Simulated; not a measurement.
# Ti₂O: a line through an energy map

How does the energy of Ti2O (P-3m1, No. 164; 3 atoms in the cell) vary with c/a of the conventional cell, at volume per atom = 13.320 Å³?

Computed with an electronic-structure code (DFT PBE+U, scalar-relativistic, plane waves, PAW, unless a step's input says otherwise).

16 further runs of the same task are left out: 1 for a known fault of the program, 15 set aside as unsound or not needed. Runs told in other sessions of the task aren't counted.

### Step 1. Starting point

It takes space group P-3m1 (No. 164, trigonal). Conventional cell: a = 2.994 Å, b = 2.994 Å, c = 4.887 Å, α = 90.00°, β = 90.00°, γ = 120.00°. Ti (site symmetry 3m) is surrounded by 3 O at 2.17 Å. O (site symmetry -3m) is surrounded by 6 Ti at 2.17 Å.

As a file:

```cif
data_structure
_symmetry_space_group_name_H-M 'P-3m1'
_symmetry_Int_Tables_number 164
_cell_length_a 2.9938
_cell_length_b 2.9938
_cell_length_c 4.8875
_cell_angle_alpha 90.000
_cell_angle_beta 90.000
_cell_angle_gamma 120.000
_cell_volume 37.94
loop_
_atom_site_label
_atom_site_type_symbol
_atom_site_symmetry_multiplicity
_atom_site_Wyckoff_symbol
_atom_site_fract_x
_atom_site_fract_y
_atom_site_fract_z
_atom_site_occupancy
Ti1 Ti 2 d 0.66667 0.33333 0.26884 1
O1 O 1 a 0.00000 0.00000 0.00000 1
```

It is the result of an earlier relaxation at this level (volume 12.65 Å³/atom; gap on the mesh: none (metal)).

### Step 2. Plan of the line

The energy is mapped over volume and the cell's shape.

- volume per atom: 7 values from 11.634 to 13.657 Å³
- c/a of the conventional cell: 7 values from 1.361 to 1.958

Nothing else is relaxed (fractional coordinates fixed). Energies count from the relaxed crystal. Points are written as (first, second).

### Step 3. Point (13.320 Å³, 1.361)

Contents of input.yaml:

```yaml
crystal:
  lattice:
    - [3.2366038366, 0.0, 0.0]
    - [-1.6183019183, 2.8029811445, 0.0]
    - [0.0, 0.0, 4.4046941612]
  atoms:
    - { symbol: Ti, position: [0.6666666667, 0.3333333333, 0.2688408498] }
    - { symbol: Ti, position: [0.3333333333, 0.6666666667, 0.7311591502] }
    - { symbol: O, position: [0.0, 0.0, 0.0] }
basis:
  ecutwfc: 520.0
kpoints:
  mp_grid: { grid: [18, 18, 10] }
hamiltonian:
  xc: pbe
  pseudopotentials: { kind: paw, paw: { folder: soft_1 } }
  hubbard: { sites: [{ species: Ti, l: d, u_eff: 4.0 }] }
scf:
  occupations: { method: gaussian, width: 0.15 }
output:
  forces: true
  stress: true
  eigenvalues: true
```

Command:

```bash
$ dft run input.yaml --threads 2 --pin off --max-ram 4096MiB --backend cpu --events-out ev --progress --plain --runs-dir out
```

The program printed:

```text
Warning: RAYON_NUM_THREADS=2 ignored (pool sized by the plan → 2); use --threads N
Ti: projections on atomic orbitals take those of the free atom [Ne] 3s2 3p6 3d2 4s2, of charge +0.00 (hamiltonian.pseudopotentials.projection_atoms); the dataset's partial waves leave at most 4.5e-7 of an orbital's norm unspanned inside its sphere
O: projections on atomic orbitals take those of the free atom [He] 2s2 2p4, of charge +0.00 (hamiltonian.pseudopotentials.projection_atoms); the dataset's partial waves leave at most 1.9e-8 of an orbital's norm unspanned inside its sphere
Engine: dft, aarch64-unknown-linux-gnu
Pseudopotentials: kind: paw
Pseudopotential: Ti, paw, valence charge 12, recommended cutoff 420 eV (normal), <dir>
Pseudopotential: O, paw, valence charge 6, recommended cutoff 420 eV (normal), <dir>
Functional definition: PBE
  parameter kappa = 0.804
  parameter beta = 0.06672455060314922
  exchange = pbe_x(kappa = kappa, mu = beta*pi^2/3)
  correlation = pbe_c(beta = beta)
Crystal: 3 atoms, lattice volume = 39.960 Å³
Basis set: ecut = 520 eV, 1061 PW (Γ), exchange–correlation on 50×50×72 points (8 copies of the dense FFT grid, shifted against one another)
Bands: 19, of which v1, the nominal top of the filled ones, is band 15 counted from 1 (14 counted from 0)
Symmetry: 12 space group operations
Space group: P-3m1 (ITA 164), of the structure as read, at distance tolerance 3.4e-5 Å
k-points: 330 of 3240
Non-local potential: Ti, projectors of the file, l = 0: 3, l = 1: 2, l = 2: 3, l = 3: 1
Non-local potential: O, projectors of the file, l = 0: 2, l = 1: 2, l = 2: 1
PAW form: soft (Blöchl's): semilocal exchange-correlation on the pseudo side does not see the compensation charge
PAW one-centre angular grid: Ti, 590 points (default); XC on 64 Gauss nodes
PAW one-centre angular grid: O, 110 points (default); XC on 64 Gauss nodes
Initial density: superposition of atomic densities (chi_scale 0.1, normalization cell, long waves of neutral atoms under a Hubbard term (reshape's long-wave potential 0.05 eV rms, cloud 2.26 Å wide))
Initial wavefunctions: pseudopotential atomic-orbital guess
Functional: x = pbe(κ = 0.804, μ = 0.2195149727645171), c = pbe(β = 0.06672455060314922)
SCF iter   1: F=—  HF=-5563.113432 eV  |F-HF|=—  |Δ(HF+E_count)|=         —  Δρ=1.34e-1  dr2=1.16e1  ethr=3.10e-3  ⟨swp⟩=3.3  Hψ=23153  notcnv=0
preconditioner: auto → none  [metal: Δε(μ)=0.003 eV  Ē_g=6.652 eV  σ=0.150 eV  W_gap=0.01  n_scr=8 (ndim 8)  ℏωp=22.0 eV  f_vac=0.000  D(μ)=1.10/eV (n_scr^D=2)  sad-step TF]
SCF iter   2: F=—  HF=-5561.577150 eV  |F-HF|=—  |Δ(HF+E_count)|=    1.54e0  Δρ=5.33e-2  dr2=2.19e0  ethr=3.10e-3  ⟨swp⟩=2.8  Hψ=12934  notcnv=0
SCF iter   3: F=—  HF=-5561.050030 eV  |F-HF|=—  |Δ(HF+E_count)|=   5.27e-1  Δρ=2.30e-2  dr2=2.15e-1  ethr=3.10e-3  ⟨swp⟩=3.0  Hψ=13655  notcnv=0
SCF iter   4: F=—  HF=-5561.007703 eV  |F-HF|=—  |Δ(HF+E_count)|=   4.23e-2  Δρ=8.47e-3  dr2=1.81e-2  ethr=7.18e-4  ⟨swp⟩=2.8  Hψ=13960  notcnv=0
SCF iter   5: F=—  HF=-5561.025340 eV  |F-HF|=—  |Δ(HF+E_count)|=   1.76e-2  Δρ=3.37e-3  dr2=1.94e-3  ethr=6.05e-5  ⟨swp⟩=2.1  Hψ=9933  notcnv=0
SCF iter   6: F=—  HF=-5561.031756 eV  |F-HF|=—  |Δ(HF+E_count)|=   6.42e-3  Δρ=2.16e-3  dr2=1.27e-3  ethr=6.47e-6  ⟨swp⟩=2.0  Hψ=11363  notcnv=0
SCF iter   7: F=—  HF=-5561.034113 eV  |F-HF|=—  |Δ(HF+E_count)|=   2.36e-3  Δρ=7.04e-4  dr2=7.62e-5  ethr=4.25e-6  ⟨swp⟩=2.1  Hψ=10631  notcnv=0
SCF iter   8: F=—  HF=-5561.034358 eV  |F-HF|=—  |Δ(HF+E_count)|=   2.44e-4  Δρ=6.61e-5  dr2=1.45e-6  ethr=2.54e-7  ⟨swp⟩=2.3  Hψ=11515  notcnv=0
SCF iter   9: F=-5561.034358 eV  HF=-5561.034358 eV  |F-HF|=8.72e-9  |Δ(HF+E_count)|=   4.63e-7  Δρ=8.49e-6  dr2=1.87e-8  ethr=3.33e-10  ⟨swp⟩=6.0  Hψ=33126  notcnv=0
SCF 1 converged in 9 iterations: F = -5561.034358 eV  dr2 = 1.87e-8
SCF converged after 9 iterations
Free energy (F): -5561.034358 eV
Harris-Foulkes:  -5561.034358 eV  (|F-HF|=8.72e-9)
Internal energy: -5561.021726 eV  (E = F + TS)
E sigma→0 (E₀):  -5561.028042 eV
Entropy (-TS):   -0.012632 eV (-4.211 meV/atom)
Fermi energy:    14.295614 eV
--- Per-component energies (eV) ---
  E_band       = -307.092724
  E_kinetic    = 725.949729
  E_local      = -1983.777806  (includes V_loc(G=0)·N_el)
  E_nonlocal   = 171.601096
  E_hartree    = 771.960735
  E_xc         = -303.758965
  E_vxc        = -382.150551  (∫ρ·V_xc dr)
  E_hubbard    = 7.893551  (on-site DFT+U / exact-exchange correction)
  E_vhub       = 4.743819  (the Hubbard potential's part of the band-sum identity)
  E_paw        = -2244.904400  (= ΣΔE_a)
  E_vpaw       = -387.379037  (= ΣTr[D̂ρ^β])
  E_aug_tail   = 0.000161  (compensation charges beyond the density's cutoff)
  E_ewald      = -2705.985826
  E_smearing   = -0.012632  (= −TS)
  E_closure    = -0.000000  (closes the sum)
  Σ components = -5561.034358   (vs F -5561.034358, Δ=0.00e0)
--- Forces (eV/Å), atoms counted from 1 ---
  atom   1  Ti    -0.00000000     0.00000000    -1.45807524
  atom   2  Ti     0.00000000    -0.00000000     1.45807524
  atom   3  O      0.00000000    -0.00000000     0.00000000
  max |Σ_I F_I| component: 4.44e-16 eV/Å
--- Stress (GPa, compression-positive) ---
      -18.183815       0.000000       0.000000
        0.000000     -18.183815      -0.000000
        0.000000      -0.000000      19.307344
  P = ⅓ Tr σ = -5.6868 GPa (-56.868 kbar)
--- Band table (eV; the first three rows and the last of 330) ---
  k-point 0: bands = ["-44.0209", "-43.8714", "-20.4495", "-20.2109", "-20.2109", "-20.0657", "-20.0657", "-19.8030", "-6.3969", "7.2343", "8.1740", "8.1740", "10.1869", "13.9294", "14.5758", "14.5758", "14.8622", "15.2348", "15.2348"]
  k-point 1: bands = ["-44.0181", "-43.8745", "-20.4350", "-20.2083", "-20.2083", "-20.0683", "-20.0683", "-19.8193", "-6.3908", "7.1482", "8.1651", "8.1651", "10.3699", "13.8760", "14.6516", "14.6516", "14.9164", "14.9164", "14.9385"]
  k-point 2: bands = ["-44.0098", "-43.8834", "-20.3930", "-20.2010", "-20.2010", "-20.0757", "-20.0757", "-19.8662", "-6.3749", "6.9513", "8.1421", "8.1421", "10.8530", "13.7579", "14.5848", "14.5848", "14.8963", "14.8963", "15.1103"]
  k-point 329: bands = ["-43.9152", "-43.9152", "-20.4181", "-20.4181", "-20.3234", "-20.2525", "-19.9288", "-19.9288", "-5.9742", "7.1745", "7.1745", "7.9438", "13.4786", "13.5075", "13.5075", "15.0177", "15.0177", "15.8096", "16.4360"]
Occupation matrices written to <dir>
```

It took 27 s on 2 threads of Arm Neoverse N1, shared host; peak memory 0.79 GiB.

That is 211 meV/atom from the zero.

### Step 4. Grid point (13.320 Å³, 1.446)

Edit input.yaml of step 3 so:

```diff
@@ -2,5 +2,5 @@
   lattice:
-    - [3.2366038366, 0.0, 0.0]
-    - [-1.6183019183, 2.8029811445, 0.0]
-    - [0.0, 0.0, 4.4046941612]
+    - [3.1718223253, 0.0, 0.0]
+    - [-1.5859111627, 2.74687871, 0.0]
+    - [0.0, 0.0, 4.5864550824]
   atoms:
```

Command:

```bash
$ dft run input.yaml --threads 2 --pin off --max-ram 4096MiB --backend cpu --events-out ev --progress --plain --runs-dir out
```

The program printed:

```text
Warning: RAYON_NUM_THREADS=2 ignored (pool sized by the plan → 2); use --threads N
Ti: projections on atomic orbitals take those of the free atom [Ne] 3s2 3p6 3d2 4s2, of charge +0.00 (hamiltonian.pseudopotentials.projection_atoms); the dataset's partial waves leave at most 4.5e-7 of an orbital's norm unspanned inside its sphere
O: projections on atomic orbitals take those of the free atom [He] 2s2 2p4, of charge +0.00 (hamiltonian.pseudopotentials.projection_atoms); the dataset's partial waves leave at most 1.9e-8 of an orbital's norm unspanned inside its sphere
Engine: dft, aarch64-unknown-linux-gnu
Pseudopotentials: kind: paw
Pseudopotential: Ti, paw, valence charge 12, recommended cutoff 420 eV (normal), <dir>
Pseudopotential: O, paw, valence charge 6, recommended cutoff 420 eV (normal), <dir>
Functional definition: PBE
  parameter kappa = 0.804
  parameter beta = 0.06672455060314922
  exchange = pbe_x(kappa = kappa, mu = beta*pi^2/3)
  correlation = pbe_c(beta = beta)
Crystal: 3 atoms, lattice volume = 39.960 Å³
Basis set: ecut = 520 eV, 1079 PW (Γ), exchange–correlation on 48×48×72 points (8 copies of the dense FFT grid, shifted against one another)
Bands: 19, of which v1, the nominal top of the filled ones, is band 15 counted from 1 (14 counted from 0)
Symmetry: 12 space group operations
Space group: P-3m1 (ITA 164), of the structure as read, at distance tolerance 3.4e-5 Å
k-points: 330 of 3240
Non-local potential: Ti, projectors of the file, l = 0: 3, l = 1: 2, l = 2: 3, l = 3: 1
Non-local potential: O, projectors of the file, l = 0: 2, l = 1: 2, l = 2: 1
PAW form: soft (Blöchl's): semilocal exchange-correlation on the pseudo side does not see the compensation charge
PAW one-centre angular grid: Ti, 590 points (default); XC on 64 Gauss nodes
PAW one-centre angular grid: O, 110 points (default); XC on 64 Gauss nodes
Initial density: superposition of atomic densities (chi_scale 0.1, normalization cell, long waves of neutral atoms under a Hubbard term (reshape's long-wave potential 0.08 eV rms, cloud 2.26 Å wide))
Initial wavefunctions: pseudopotential atomic-orbital guess
Functional: x = pbe(κ = 0.804, μ = 0.2195149727645171), c = pbe(β = 0.06672455060314922)
SCF iter   1: F=—  HF=-5563.670462 eV  |F-HF|=—  |Δ(HF+E_count)|=         —  Δρ=1.34e-1  dr2=1.26e1  ethr=3.10e-3  ⟨swp⟩=3.3  Hψ=23344  notcnv=0
preconditioner: auto → none  [metal: Δε(μ)=0.007 eV  Ē_g=6.719 eV  σ=0.150 eV  W_gap=0.03  n_scr=8 (ndim 8)  ℏωp=22.0 eV  f_vac=0.000  D(μ)=1.12/eV (n_scr^D=2)  sad-step TF]
SCF iter   2: F=—  HF=-5562.019790 eV  |F-HF|=—  |Δ(HF+E_count)|=    1.65e0  Δρ=5.38e-2  dr2=2.61e0  ethr=3.10e-3  ⟨swp⟩=2.8  Hψ=12974  notcnv=0
SCF iter   3: F=—  HF=-5561.379562 eV  |F-HF|=—  |Δ(HF+E_count)|=   6.40e-1  Δρ=2.54e-2  dr2=2.63e-1  ethr=3.10e-3  ⟨swp⟩=3.0  Hψ=13712  notcnv=0
SCF iter   4: F=—  HF=-5561.323603 eV  |F-HF|=—  |Δ(HF+E_count)|=   5.60e-2  Δρ=9.35e-3  dr2=2.10e-2  ethr=8.77e-4  ⟨swp⟩=2.8  Hψ=14023  notcnv=0
SCF iter   5: F=—  HF=-5561.344158 eV  |F-HF|=—  |Δ(HF+E_count)|=   2.06e-2  Δρ=3.77e-3  dr2=2.24e-3  ethr=7.01e-5  ⟨swp⟩=2.1  Hψ=9944  notcnv=0
SCF iter   6: F=—  HF=-5561.352163 eV  |F-HF|=—  |Δ(HF+E_count)|=   8.00e-3  Δρ=2.21e-3  dr2=1.30e-3  ethr=7.47e-6  ⟨swp⟩=2.1  Hψ=11332  notcnv=0
SCF iter   7: F=—  HF=-5561.354605 eV  |F-HF|=—  |Δ(HF+E_count)|=   2.44e-3  Δρ=7.35e-4  dr2=1.05e-4  ethr=4.34e-6  ⟨swp⟩=2.1  Hψ=10661  notcnv=0
SCF iter   8: F=—  HF=-5561.354839 eV  |F-HF|=—  |Δ(HF+E_count)|=   2.34e-4  Δρ=9.34e-5  dr2=2.06e-6  ethr=3.49e-7  ⟨swp⟩=2.2  Hψ=11753  notcnv=0
SCF iter   9: F=—  HF=-5561.354841 eV  |F-HF|=—  |Δ(HF+E_count)|=   2.20e-6  Δρ=3.06e-5  dr2=3.30e-7  ethr=6.87e-9  ⟨swp⟩=2.0  Hψ=11254  notcnv=0
SCF iter  10: F=—  HF=-5561.354841 eV  |F-HF|=—  |Δ(HF+E_count)|=   3.28e-7  Δρ=3.71e-5  dr2=4.83e-7  ethr=3.33e-10  ⟨swp⟩=7.8  Hψ=29395  notcnv=0
SCF iter  11: F=-5561.354841 eV  HF=-5561.354841 eV  |F-HF|=1.79e-10  |Δ(HF+E_count)|=   1.01e-7  Δρ=2.65e-6  dr2=1.91e-9  ethr=3.33e-10  ⟨swp⟩=2.3  Hψ=21200  notcnv=0
SCF 1 converged in 11 iterations: F = -5561.354841 eV  dr2 = 1.91e-9
SCF converged after 11 iterations
Free energy (F): -5561.354841 eV
Harris-Foulkes:  -5561.354841 eV  (|F-HF|=1.79e-10)
Internal energy: -5561.342212 eV  (E = F + TS)
E sigma→0 (E₀):  -5561.348526 eV
Entropy (-TS):   -0.012630 eV (-4.210 meV/atom)
Fermi energy:    14.340723 eV
--- Per-component energies (eV) ---
  E_band       = -307.730021
  E_kinetic    = 725.352270
  E_local      = -1983.180162  (includes V_loc(G=0)·N_el)
  E_nonlocal   = 171.391988
  E_hartree    = 771.556306
  E_xc         = -303.697015
  E_vxc        = -382.065381  (∫ρ·V_xc dr)
  E_hubbard    = 7.867146  (on-site DFT+U / exact-exchange correction)
  E_vhub       = 4.705746  (the Hubbard potential's part of the band-sum identity)
  E_paw        = -2244.739371  (= ΣΔE_a)
  E_vpaw       = -387.046634  (= ΣTr[D̂ρ^β])
  E_aug_tail   = 0.000149  (compensation charges beyond the density's cutoff)
  E_ewald      = -2705.893522
  E_smearing   = -0.012630  (= −TS)
  E_closure    = -0.000000  (closes the sum)
  Σ components = -5561.354841   (vs F -5561.354841, Δ=0.00e0)
--- Forces (eV/Å), atoms counted from 1 ---
  atom   1  Ti     0.00000000    -0.00000000    -0.90333656
  atom   2  Ti    -0.00000000     0.00000000     0.90333656
  atom   3  O     -0.00000000     0.00000000     0.00000000
  max |Σ_I F_I| component: 1.11e-16 eV/Å
--- Stress (GPa, compression-positive) ---
      -15.413037      -0.000000       0.000000
       -0.000000     -15.413037      -0.000000
        0.000000      -0.000000      10.379077
  P = ⅓ Tr σ = -6.8157 GPa (-68.157 kbar)
--- Band table (eV; the first three rows and the last of 330) ---
  k-point 0: bands = ["-44.0201", "-43.8928", "-20.4499", "-20.1731", "-20.1731", "-20.0609", "-20.0609", "-19.8434", "-6.4941", "7.0656", "8.2651", "8.2651", "10.0862", "13.9099", "14.5968", "14.7336", "14.7336", "15.2950", "15.2950"]
  k-point 1: bands = ["-44.0177", "-43.8954", "-20.4362", "-20.1711", "-20.1711", "-20.0628", "-20.0628", "-19.8585", "-6.4891", "6.9900", "8.2579", "8.2579", "10.2518", "13.8196", "14.6997", "14.7640", "14.7640", "15.0515", "15.0515"]
  k-point 2: bands = ["-44.0108", "-43.9030", "-20.3966", "-20.1658", "-20.1658", "-20.0682", "-20.0682", "-19.9020", "-6.4759", "6.8146", "8.2391", "8.2391", "10.6917", "13.6351", "14.6541", "14.6541", "14.9089", "15.1055", "15.1055"]
  k-point 329: bands = ["-43.9195", "-43.9195", "-20.3960", "-20.3960", "-20.3219", "-20.2669", "-19.9655", "-19.9655", "-6.0344", "7.0877", "7.0877", "7.8367", "13.4170", "13.4817", "13.4817", "15.0728", "15.0728", "15.8162", "16.5535"]
Occupation matrices written to <dir>
```

Run time: 32 s. Hardware: 2 threads of Arm Neoverse N1, shared host; peak memory 0.79 GiB.

That is 104 meV/atom from the zero.

### Step 5. Grid point (13.320 Å³, 1.536)

Edit input.yaml of step 4 so:

```diff
@@ -2,5 +2,5 @@
   lattice:
-    - [3.1718223253, 0.0, 0.0]
-    - [-1.5859111627, 2.74687871, 0.0]
-    - [0.0, 0.0, 4.5864550824]
+    - [3.1083519232, 0.0, 0.0]
+    - [-1.5541759616, 2.6919117294, 0.0]
+    - [0.0, 0.0, 4.7756718948]
   atoms:
@@ -23 +23,5 @@
   eigenvalues: true
+  write_density: true
+  write_potential: true
+  elf: true
+  volumetric_format: npy
```

Command:

```bash
$ dft run input.yaml --threads 2 --pin off --max-ram 4096MiB --backend cpu --events-out ev --progress --plain --runs-dir out
```

The program printed:

```text
[... 38 lines left out ...]
SCF 1 converged in 11 iterations: F = -5561.550217 eV  dr2 = 6.54e-9
SCF converged after 11 iterations
Free energy (F): -5561.550217 eV
Harris-Foulkes:  -5561.550217 eV  (|F-HF|=2.89e-10)
Internal energy: -5561.536531 eV  (E = F + TS)
E sigma→0 (E₀):  -5561.543374 eV
Entropy (-TS):   -0.013686 eV (-4.562 meV/atom)
Fermi energy:    14.324295 eV
--- Per-component energies (eV) ---
  E_band       = -308.100046
  E_kinetic    = 724.908031
  E_local      = -1982.645997  (includes V_loc(G=0)·N_el)
  E_nonlocal   = 171.261630
  E_hartree    = 771.243316
  E_xc         = -303.637234
  E_vxc        = -381.981600  (∫ρ·V_xc dr)
  E_hubbard    = 7.848223  (on-site DFT+U / exact-exchange correction)
  E_vhub       = 4.687658  (the Hubbard potential's part of the band-sum identity)
  E_paw        = -2244.626806  (= ΣΔE_a)
  E_vpaw       = -386.814456  (= ΣTr[D̂ρ^β])
  E_aug_tail   = 0.000145  (compensation charges beyond the density's cutoff)
  E_ewald      = -2705.887838
  E_smearing   = -0.013686  (= −TS)
  E_closure    = 0.000000  (closes the sum)
  Σ components = -5561.550217   (vs F -5561.550217, Δ=0.00e0)
--- Forces (eV/Å), atoms counted from 1 ---
  atom   1  Ti     0.00000000     0.00000000    -0.43731932
  atom   2  Ti     0.00000000    -0.00000000     0.43731932
  atom   3  O      0.00000000     0.00000000     0.00000000
  max |Σ_I F_I| component: 9.25e-18 eV/Å
--- Stress (GPa, compression-positive) ---
      -11.831300       0.000000       0.000000
        0.000000     -11.831300       0.000000
        0.000000       0.000000       1.035219
  P = ⅓ Tr σ = -7.5425 GPa (-75.425 kbar)
--- Band table (eV; the first three rows and the last of 330) ---
  k-point 0: bands = ["-44.0211", "-43.9144", "-20.4555", "-20.1309", "-20.1309", "-20.0465", "-20.0465", "-19.8986", "-6.5697", "6.9301", "8.4036", "8.4036", "9.9709", "13.8590", "14.3601", "14.8056", "14.8056", "15.3145", "15.3145"]
  k-point 1: bands = ["-44.0191", "-43.9166", "-20.4429", "-20.1295", "-20.1295", "-20.0479", "-20.0479", "-19.9124", "-6.5656", "6.8622", "8.3979", "8.3979", "10.1222", "13.7314", "14.4899", "14.7908", "14.7908", "15.2211", "15.2211"]
  k-point 2: bands = ["-44.0135", "-43.9230", "-20.4063", "-20.1257", "-20.1257", "-20.0516", "-20.0516", "-19.9519", "-6.5547", "6.7031", "8.3830", "8.3830", "10.5256", "13.4943", "14.6908", "14.6908", "14.7220", "15.2995", "15.2995"]
  k-point 329: bands = ["-43.9231", "-43.9231", "-20.3763", "-20.3763", "-20.3191", "-20.2782", "-20.0072", "-20.0072", "-6.0615", "7.0309", "7.0309", "7.7357", "13.3789", "13.4671", "13.4671", "15.1632", "15.1632", "15.7492", "16.6227"]
Occupation matrices written to <dir>
```

It took 33 s on 2 threads of Arm Neoverse N1, shared host; peak memory 0.78 GiB.

Density in a lattice plane of the grid's cell (edges 3.11 and 4.78 Å, at 0.000 of the third edge), which holds O.

Ten even steps from ' ' (0.13 e/Å³) to '@' (8.70 e/Å³):
```
##**--..                  ..--**
----::..                  ..::--
....                          ..
                                
                                
                                
                                
                                
                                
                                
                                
                                
                                
                                
                                
                                
....                          ..
----::..                  ..::--
##**--..                  ..--**
@@%%++::                  ::++%%
```
Columns run along the first of these edges and rows up along the second, over one cell in 16 and 20 even steps from the bottom left corner. Atoms in the plane (fractional): O at (0.00, 0.00).

ELF in the same plane.

Ten even steps from ' ' (0.05) to '@' (0.81):
```
++##@@@@%%++..      ..++%%@@@@##
@@@@@@@@**::          ::**@@@@@@
@@@@%%**--              --**%%@@
**++==::      ......      ::==++
::::..      ..::--::..      ..::
......      ..::::::..      ....
----::::..  ..........  ..::::--
++++====::..............::====++
##****++==--::::::::::--==++****
######**++====------====++**####
##****++==--::::::::::--==++****
++++====::..............::====++
----::::..  ..........  ..::::--
......      ..::::::..      ....
::::..      ..::--::..      ..::
**++==::      ......      ::==++
@@@@%%**--              --**%%@@
@@@@@@@@**::          ::**@@@@@@
++##@@@@%%++..      ..++%%@@@@##
::==%%@@@@**::      ::**@@@@%%==
```
Columns run along the first of these edges and rows up along the second, over one cell in 16 and 20 even steps from the bottom left corner. Atoms in the plane (fractional): O at (0.00, 0.00).

Both are smooth fields of the valence electrons: close to the nuclei they are not physical.

Outside the cores ELF peaks at 0.85 between the atoms, 1.8 Å from Ti; 0.82 in the shell around O, 0.6 Å from O.

That is 39 meV/atom from the zero.

[end of part 1 of 2]
